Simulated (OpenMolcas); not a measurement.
# Ho²⁺ among point charges: CASSCF levels and susceptibility, part 2 of 2

How does a field of 2 point charges split the states of Ho²⁺, and what χT follows?

OpenMolcas 26.06; ANO-RCC-VDZP, DKH2, active space 11 electrons in 7 orbitals (4f), orbitals: highest spin of each parity. Surroundings: 2 point charges of -2 e arranged as a linear pair (D∞h), 2.33 Å from the ion. The steps go on from the part before.

## 5. State interaction with spin-orbit coupling

a.inp reads:

```
&RASSI
NrOfJobIphs=2 33 69
1 2 3 4 5 6 7 8 9 10 11 12 13 14 15 16 17 18 19 20 21 22 23 24 25 26 27
28 29 30 31 32 33
1 2 3 4 5 6 7 8 9 10 11 12 13 14 15 16 17 18 19 20 21 22 23 24 25 26 27
28 29 30 31 32 33 34 35 36 37 38 39 40 41 42 43 44 45 46 47 48 49 50 51
52 53 54 55 56 57 58 59 60 61 62 63 64 65 66 67 68 69
IphNames
JOB001
JOB002
EJob
SpinOrbit
DIPRint=1.0
SOCoupling=1000.0
Subsets=2
Property=9
'ANGMOM' 1 'ANGMOM' 2 'ANGMOM' 3 'MLTPL  1' 1 'MLTPL  1' 2 'MLTPL  1' 3
'AMFI' 1 'AMFI' 2 'AMFI' 3
SOProperty=3
'ANGMOM' 1 'ANGMOM' 2 'ANGMOM' 3
```

Output:

```text
SPIN-FREE ENERGIES:
  (Shifted by EMIN (a.u.) =     -12606.0845566432)

 SF State       Relative EMIN(au)   Rel lowest level(eV)    D:o, cm**(-1)      L_eff

     1             0.0000000000        0.0000000000              0.0000         6.0
     2             0.0002640476        0.0071851018             57.9518         6.0
     3             0.0002640476        0.0071851018             57.9518         6.0
     4             0.0009792308        0.0266462267            214.9163         6.0
     5             0.0009792308        0.0266462267            214.9163         6.0
     6             0.0019766759        0.0537880924            433.8302         6.0
     7             0.0019766759        0.0537880924            433.8302         6.0
     8             0.0032321671        0.0879517469            709.3787         6.0
     9             0.0032321671        0.0879517469            709.3787         6.0
    10             0.0051537903        0.1402417795           1131.1262         6.0
    11             0.0051537903        0.1402417795           1131.1262         6.0
    12             0.0087615976        0.2384152153           1922.9484         6.0
    13             0.0087615976        0.2384152153           1922.9484         6.0
    14             0.0724553893        1.9716115829          15902.1198         3.1
    15             0.0724553893        1.9716115829          15902.1198         3.1
    34             0.0768256494        2.0905324191          16861.2811         5.0
    35             0.0768256494        2.0905324191          16861.2811         5.0
    36             0.0768616347        2.0915116299          16869.1789         5.0
    37             0.0768616347        2.0915116299          16869.1789         5.0
    16             0.0769084558        2.0927856961          16879.4550         3.0
    17             0.0769084558        2.0927856961          16879.4550         3.0
    38             0.0777069753        2.1145145177          17054.7097         5.0
    39             0.0777069753        2.1145145177          17054.7097         5.0
    40             0.0782311326        2.1287775648          17169.7490         5.0
    41             0.0782311326        2.1287775648          17169.7490         5.0
    42             0.0786588612        2.1404166545          17263.6246         5.0
    43             0.0786588612        2.1404166545          17263.6246         5.0
    44             0.0788413812        2.1453832751          17303.6831         5.0
    18             0.0791742517        2.1544411441          17376.7397         0.1
    20             0.0823082852        2.2397225400          18064.5806         3.0
    19             0.0823082852        2.2397225400          18064.5806         3.0
    21             0.0848979402        2.3101906410          18632.9441         3.0
    45             0.0988103480        2.6887665450          21686.3647         4.1
    46             0.0988103480        2.6887665450          21686.3647         4.1
    47             0.1023298520        2.7845371269          22458.8065         4.1
    48             0.1023298520        2.7845371269          22458.8065         4.1
    49             0.1045365474        2.8445843672          22943.1202         4.1
    50             0.1045365474        2.8445843672          22943.1202         4.1
    51             0.1059226456        2.8823020222          23247.3336         4.1
    52             0.1059226456        2.8823020222          23247.3336         4.1
Eigenvalues of complex Hamiltonian:
   -----------------------------------
  (Shifted by EMIN (a.u.) =     -12606.0845566432)

 SO State       Relative EMIN(au)   Rel lowest level(eV)    D:o, cm**(-1)     J-value

     1            -0.0306841394        0.0000000000              0.0000         7.5
     2            -0.0306841394        0.0000000000              0.0000         7.5
     3            -0.0303811649        0.0082443557             66.4952         7.3
     4            -0.0303811649        0.0082443557             66.4952         7.3
     5            -0.0298059695        0.0238962219            192.7360         7.1
     6            -0.0298059695        0.0238962219            192.7360         7.1
     7            -0.0290015033        0.0457868624            369.2960         6.7
     8            -0.0290015033        0.0457868624            369.2960         6.7
     9            -0.0279798301        0.0735880041            593.5273         6.1
    10            -0.0279798301        0.0735880041            593.5273         6.1
    11            -0.0266525472        0.1097052127            884.8322         5.3
    12            -0.0266525472        0.1097052127            884.8322         5.3
    13            -0.0247191039        0.1623168857           1309.1740         4.2
    14            -0.0247191039        0.1623168857           1309.1740         4.2
    15            -0.0216286980        0.2464111131           1987.4397         2.3
    16            -0.0216286980        0.2464111131           1987.4397         2.3
    17            -0.0052208627        0.6928910572           5588.5433         6.5
    18            -0.0052208627        0.6928910572           5588.5433         6.5
    19            -0.0049086509        0.7013867733           5657.0658         6.3
    20            -0.0049086509        0.7013867733           5657.0658         6.3
    21            -0.0042829174        0.7184138503           5794.3985         6.0
    22            -0.0042829174        0.7184138503           5794.3985         6.0
    23            -0.0033347100        0.7442158865           6002.5059         5.6
    24            -0.0033347100        0.7442158865           6002.5059         5.6
    25            -0.0020297297        0.7797262109           6288.9160         4.8
    26            -0.0020297297        0.7797262109           6288.9160         4.8
    27            -0.0001954949        0.8296382811           6691.4840         3.8
    28            -0.0001954949        0.8296382811           6691.4840         3.8
    29             0.0027702087        0.9103391870           7342.3807         2.1
    30             0.0027702087        0.9103391870           7342.3807         2.1
    31             0.0113931557        1.1449815294           9234.8988         5.5
    32             0.0113931557        1.1449815294           9234.8988         5.5
    33             0.0117446598        1.1545464438           9312.0451         5.3
    34             0.0117446598        1.1545464438           9312.0451         5.3
    35             0.0124858353        1.1747148565           9474.7143         4.9
    36             0.0124858353        1.1747148565           9474.7143         4.9
    37             0.0136469180        1.2063095251           9729.5425         4.4
    38             0.0136469180        1.2063095251           9729.5425         4.4
    39             0.0152657700        1.2503607338          10084.8394         3.5
    40             0.0152657700        1.2503607338          10084.8394         3.5
    41             0.0179033557        1.3221330974          10663.7226         1.9
Weights of the five most important spin-orbit-free states for each spin-orbit state.

 SO State  Total energy (au)           Spin-free states, spin, and weights
 -------------------------------------------------------------------------------------------------------
    1        -0.030684       1 1.5  0.4227    2 1.5  0.2406    3 1.5  0.2406    5 1.5  0.0372    4 1.5  0.0372
    2        -0.030684       1 1.5  0.4227    2 1.5  0.2406    3 1.5  0.2406    5 1.5  0.0372    4 1.5  0.0372
    3        -0.030381       3 1.5  0.2329    2 1.5  0.2329    1 1.5  0.1919    5 1.5  0.1399    4 1.5  0.1399
    4        -0.030381       3 1.5  0.2329    2 1.5  0.2329    1 1.5  0.1919    5 1.5  0.1399    4 1.5  0.1399
    5        -0.029806       4 1.5  0.2398    5 1.5  0.2398    3 1.5  0.1387    2 1.5  0.1387    7 1.5  0.1010
    6        -0.029806       4 1.5  0.2398    5 1.5  0.2398    3 1.5  0.1387    2 1.5  0.1387    7 1.5  0.1010
    7        -0.029002       6 1.5  0.2307    7 1.5  0.2307    4 1.5  0.1901    5 1.5  0.1901    9 1.5  0.0650
    8        -0.029002       6 1.5  0.2307    7 1.5  0.2307    4 1.5  0.1901    5 1.5  0.1901    9 1.5  0.0650
    9        -0.027980       6 1.5  0.2518    7 1.5  0.2518    8 1.5  0.2034    9 1.5  0.2034   10 1.5  0.0338
   10        -0.027980       6 1.5  0.2518    7 1.5  0.2518    8 1.5  0.2034    9 1.5  0.2034   10 1.5  0.0338
   11        -0.026653       8 1.5  0.3263    9 1.5  0.3263   11 1.5  0.1533   10 1.5  0.1533   12 1.5  0.0108
   12        -0.026653       8 1.5  0.3263    9 1.5  0.3263   11 1.5  0.1533   10 1.5  0.1533   12 1.5  0.0108
```

These steps: 20 s of run time, 1 thread, shared host.

States without spin-orbit coupling:

```csv
state,degeneracy,E (cm-1),free-ion L (%)
4Sigma,1,0,I (99)
4Pi,2,58,I (99)
4Delta,2,215,I (99)
4Phi,2,434,I (100)
4Gamma,2,709,I (100)
4H,2,1131,I (100)
4I,2,1923,I (100)
4Phi,2,15902,F (95)
2H,2,16861,H (100)
2Gamma,2,16869,H (96)
4Delta,2,16879,F (96)
2Phi,2,17055,H (97)
2Delta,2,17170,H (98)
2Pi,2,17264,H (99)
2Sigma,1,17304,H (99)
4Sigma,1,17377,S (99)
4Pi,2,18065,F (98)
4Sigma,1,18633,F (100)
2Gamma,2,21686,G (96)
2Phi,2,22459,G (97)
2Delta,2,22943,G (96)
2Pi,2,23247,G (98)
2Sigma,1,23351,G (100)
2Sigma,1,23911,K (99)
```

With spin-orbit coupling:

```csv
E (cm-1),Degeneracy,2S+1,J,abs mJ (%),g
0.0,2,4,7.49,1/2 (100),1.22 9.58 9.58
66.5,2,4,7.49,3/2 (100),0.00 0.00 3.65
192.7,2,4,7.49,5/2 (100),0.00 0.00 6.06
369.3,2,4,7.49,7/2 (100),0.00 0.00 8.46
593.5,2,4,7.49,9/2 (100),0.00 0.00 10.86
884.8,2,4,7.49,11/2 (100),0.00 0.00 13.26
1309,2,4,7.50,13/2 (100),0.00 0.00 15.65
1987,2,4,7.50,15/2 (100),0.00 0.00 17.97
5589,2,4,6.49,1/2 (100),1.14 7.77 7.77
5657,2,4,6.49,3/2 (100),0.00 0.00 3.39
5794,2,4,6.49,5/2 (100),0.00 0.00 5.63
6003,2,4,6.49,7/2 (100),0.00 0.00 7.85
6289,2,4,6.49,9/2 (100),0.00 0.00 10.07
6691,2,4,6.49,11/2 (100),0.00 0.00 12.26
7342,2,4,6.50,13/2 (100),0.00 0.00 14.32
9235,2,4,5.49,1/2 (100),0.98 5.88 5.88
9312,2,4,5.49,3/2 (100),0.00 0.00 2.92
9475,2,4,5.49,5/2 (100),0.00 0.00 4.84
9730,2,4,5.50,7/2 (100),0.00 0.00 6.80
10085,2,4,5.50,9/2 (100),0.00 0.00 8.75
10664,2,4,5.51,11/2 (100),0.00 0.00 10.61
11776,2,4,4.49,1/2 (100),0.72 3.82 3.82
11897,2,4,4.49,3/2 (100),0.00 0.00 2.20
12100,2,4,4.50,5/2 (100),0.00 0.00 3.75
```

The table of states holds 24 of 57 computed; the rest, higher up, is left out. Principal g values are given for doublets only; a zero marks a field direction without first-order Zeeman splitting.

Powder χT (cm³ K/mol): 6.02 at 2 K, 6.37 at 5 K, 6.96 at 10 K, 8.06 at 20 K, 9.82 at 50 K, 10.62 at 100 K, 10.91 at 150 K, 11.05 at 200 K, 11.14 at 250 K, 11.20 at 300 K.

Stevens parameters of the J = 15/2 multiplet, 1987 cm⁻¹ wide (cm⁻¹): B20 = 1.131e+01, B40 = 5.975e-03, B60 = 2.915e-05.

Orbitals of the lowest block (energies include the constant potential of the surroundings):

```csv
shell,space,energy (hartree),mean occupation,⟨r²⟩ (bohr²)
1s,inactive,-2050.7669,2.000,0.000555
2s,inactive,-347.4938,2.000,0.00908
2p,inactive,-308.4718,6.000,0.00737
3s,inactive,-79.2650,2.000,0.0600
3p,inactive,-67.0246,6.000,0.0602
3d,inactive,-51.0776,10.000,0.0506
4s,inactive,-16.2621,2.000,0.305
4p,inactive,-12.1240,6.000,0.344
4d,inactive,-6.3380,10.000,0.417
4f,RAS2,,11.000,0.852
5s,inactive,-1.8444,2.000,1.92
5p,inactive,-0.7794,6.000,2.67
```

## 6. What came out

What follows sums up all 2 parts.

```
                                            quantity                               value
                                              method                              CASSCF
                              spin-free ground state  4Sigma, 1-fold in its orbital part
first state of the same spin within the active space                      4Pi at 58 cm⁻¹
                                        lowest level        2-fold, g = 1.22, 9.58, 9.58
                                          next level                           66.5 cm⁻¹
                                         χT at 300 K                     11.20 cm³ K/mol
                           effective moment at 300 K                             9.46 μB
```

**Reading.** The spin-free ground state (4Sigma) comes to 99 % from free-ion I terms and keeps the highest spin of the shell. The doublets rest on orbitals optimised for another spin in at least one step, which raises them against the optimised states. Not all states of the active space went into the spin-orbit step. High states of lower spin are left out of the spin-orbit mixing, and CASSCF puts spin-flip levels too high. Point charges carry no covalency, so the field is a model and not that of real ligands.

Timing: the OpenMolcas run behind this took 20 s (wall time) on one thread (processor not recorded). The command was `OMP_NUM_THREADS=1 MOLCAS_MEM=2252 MOLCAS_PROJECT=a pymolcas a.inp > a.log`.
